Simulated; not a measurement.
# Er in [Xe] 4f12 6s2: an all-electron calculation

Wanted: eigenvalues, radial structure and energy terms of neutral erbium.

Program: a radial shooting solver on a logarithmic mesh, Libxc functionals. Level of theory: Dirac Kohn-Sham, PBE, spin-unpolarised, spherical densities, finite nucleus; open shells fill j = l - 1/2 first. These are calculated values, not measurements, unless marked.

## (1) The atom as given

| Property | Result |
| --- | --- |
| element | erbium (Z = 68) |
| charge | 0 |
| electrons | 68 |
| configuration | [Xe] 4f12 6s2 |
| nuclear rms radius | 5.2516 fm |

## (2) Self-consistent calculation

Settings of this run:

```text
Z 68
configuration [Xe] 4f12 6s2
relativity Dirac
functional pbe,pbe
spin unpolarised
j_filling energy
nucleus finite rms 5.2516 fm
c 137.035999084
```

The run is started by

```
$ python run_ks.py task.json out
```

All runs below come from this command, one after another.

**Question.** What will this run give?

**Answer**, as computed:

```
                        quantity                   value
                    total energy     -13098.4073 hartree
exchange-correlation share of it                  2.13 %
                            −T/E                  1.1035
          highest occupied level        4f7/2, -2.604 eV
    most extended occupied level  6s1/2, <r> = 4.02 bohr
 radius at density 0.001 e/bohr³               5.10 bohr
    maxima of the radial density                       4
         ionisation energy, NIST         6.108 (exp.) eV
```

The radial density shows 4 maxima for 6 occupied principal shells; where shells overlap, one shows as a shoulder or not at all. Relativity lifts −T/E to 1.104. Minus the highest eigenvalue, 2.604 eV, is 43 % of the tabulated ionisation energy (6.108 eV); the potential of a semilocal functional falls off too fast, so its top eigenvalue is too shallow. Spin polarisation and multiplet splitting are left out.

**Sources of the measured values.**

NIST reports: ionisation energy of Er 6.1077 ± 0.001 eV.

The run behind this needed 0.18 s of wall time on one thread (processor not recorded).
